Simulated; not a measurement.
# BeHC: one candidate of a structure search

Aim: relax a trial structure of BeHC and see where it ends.

Method: DFT PBE, scalar-relativistic, plane waves, PAW.

1 further run of the same task is left out (it didn't finish).

## 1. Starting point

It takes space group P3m1 (No. 156, trigonal). Conventional cell: a = 1.835 Å, b = 1.835 Å, c = 16.000 Å, α = 90.00°, β = 90.00°, γ = 120.00°. Be (site symmetry 3m) has 3 H at 1.25 Å and 3 C at 1.61 Å as nearest neighbours. H (site symmetry 3m) has 3 Be at 1.25 Å as nearest neighbours. C (site symmetry 3m) is surrounded by 3 Be at 1.61 Å and 6 C at 1.83 Å.

Structure file:

```
CELL_PARAMETERS angstrom
1.83478 0.00000 0.00000
-0.91739 1.58897 0.00000
0.00000 0.00000 16.00000
ATOMIC_POSITIONS crystal
Be 0.00000 0.00000 0.48313
H 0.33333 0.66667 0.44147
C 0.66667 0.33333 0.55853
```

Recipe of the guess: Its size is a rough estimate.

It is a sheet, periodic along a and b, with vacuum along c; volumes and pressures of the box carry no meaning, and space groups named for it are those of the box.

## 2. The guess as it stands, on a coarse mesh

input.yaml

```yaml
crystal:
  lattice:
    - [1.83478298, 0.0, 0.0]
    - [-0.91739149, 1.58896832, 0.0]
    - [0.0, 0.0, 16.0]
  atoms:
    - { symbol: Be, position: [0.0, 0.0, 0.483125] }
    - { symbol: H, position: [0.33333333, 0.66666667, 0.44146617] }
    - { symbol: C, position: [0.66666667, 0.33333333, 0.55853383] }
  periodic: [true, true, false]
basis:
  ecutwfc: 420
kpoints:
  mp_grid: { grid: [12, 12, 1] }
hamiltonian:
  xc: pbe
scf:
  occupations: { method: gaussian, width: 0.1 }
  lower_state_search: "off"
output:
  forces: true
  stress: true
  eigenvalues: true
```

Command:

```bash
$ dft run input.yaml --threads 1 --pin off --max-ram 2048MiB --backend cpu --events-out ev --progress --plain --runs-dir out
```

Output, cut to the lines that bear on the results:

```text
[...]
SCF converged after 8 iterations
Free energy (F): -352.193173 eV
[...]
E sigma→0 (E₀):  -352.189636 eV
Entropy (-TS):   -0.007074 eV (-2.358 meV/atom)
Fermi energy:    -3.929375 eV
[...]
--- Forces (eV/Å), atoms counted from 1 ---
  atom   1  Be    -0.00000000     0.00000000    -3.19357198
  atom   2  H     -0.00000000     0.00000000    -4.61474319
  atom   3  C      0.00000000    -0.00000000     7.80834883
[...]
--- 2D stress c σ (N/m, compression-positive) ---
       69.997293       0.000000       0.000000
        0.000000      69.997293       0.000000
        0.000000       0.000000       0.000000
  P = ½ c Tr σ = 69.9973 N/m
--- Band table (eV; the first three rows and the last of 19) ---
  k-point 0: bands = ["-25.6711", "-18.0041", "-12.2624", "-1.8456 (-1.8460°)", "-0.6070", "0.3658", "0.8048", "1.5614"]
[...]
  ° read free of the cell's end (the report's vacuum.weakly_bound_levels)
```

Run time: 3 s. Hardware: 1 thread of Intel Xeon Platinum 8488C (Sapphire Rapids), shared host; peak memory 0.37 GiB.

Read-out: largest force 7.81 eV/Å, gap on this mesh none (metal). A guess like this is first relaxed loosely on the coarse mesh.

## 3. Spin check on a coarse mesh

Changes to input.yaml since step 2:

```diff
@@ -8,3 +8,3 @@
     - { symbol: H, position: [0.33333333, 0.66666667, 0.44146617] }
-    - { symbol: C, position: [0.66666667, 0.33333333, 0.55853383] }
+    - { symbol: C, position: [0.66666667, 0.33333333, 0.55853383], spin: 1.0 }
   periodic: [true, true, false]
@@ -23 +23,4 @@
   eigenvalues: true
+  populations: true
+magnetization:
+  spin_polarized: true
```

Command:

```bash
$ dft run input.yaml --threads 1 --pin off --max-ram 2048MiB --backend cpu --events-out ev --progress --plain --runs-dir out
```

Output, cut to the lines that bear on the results:

```text
[...]
SCF converged after 16 iterations
Magnetization: 0.1199 μB (3.5599 up, 3.4401 down)
Absolute magnetization: 0.1199 μB (∫|ρ↑−ρ↓|, with the PAW one-centre terms)
Spin contamination: 0.0003 ħ² per cell (⟨S²⟩ above its minimum at these occupations)
Per-site moments (μB) at R_I (Å): [(0.0024829951049052876, 0.5162713769087112), (0.007276966807903861, 0.5162713769087112), (0.05522733048523706, 0.6623014079437063)]
[...]
  P = ½ c Tr σ = 70.3024 N/m
--- Band table (eV; the first three rows and the last of 38) ---
  k-point 0 ↑: bands = ["-25.6868", "-18.0529", "-12.3428", "-1.8669 (-1.8672°)", "-0.6248", "0.3548", "0.7926", "1.5675"]
[...]
  ° read free of the cell's end (the report's vacuum.weakly_bound_levels)
--- Löwdin populations: 3 sites ---
  site symbol       q [e]    m [muB]
     0     Be      0.4535     0.0046
     1      H      1.5596     0.0100
     2      C      4.6157     0.0997
  spilling = 0.053037 (of n_electrons = 7.000000)
```

Run time: 6.1 s. Hardware: 1 thread of Intel Xeon Platinum 8488C (Sapphire Rapids), shared host; peak memory 0.4 GiB.

By site:

| atom | moment in the atom's sphere (μB) | Löwdin electrons |
| --- | --- | --- |
| Be1 | 0.00 | 0.45 |
| H2 | 0.01 | 1.56 |
| C3 | 0.06 | 4.62 |

The Löwdin counts miss 0.37 of the 7 electrons, which the atomic orbitals do not span, so they are no charges.

The same cell is solved with trial moments on C. The largest site moment that stays is 0.06 μB and the cell's total 0.12 μB. The workflow keeps spin only above 0.25 μB on a site, so the next run goes without spin.

(Continued in part 2 of 3.)
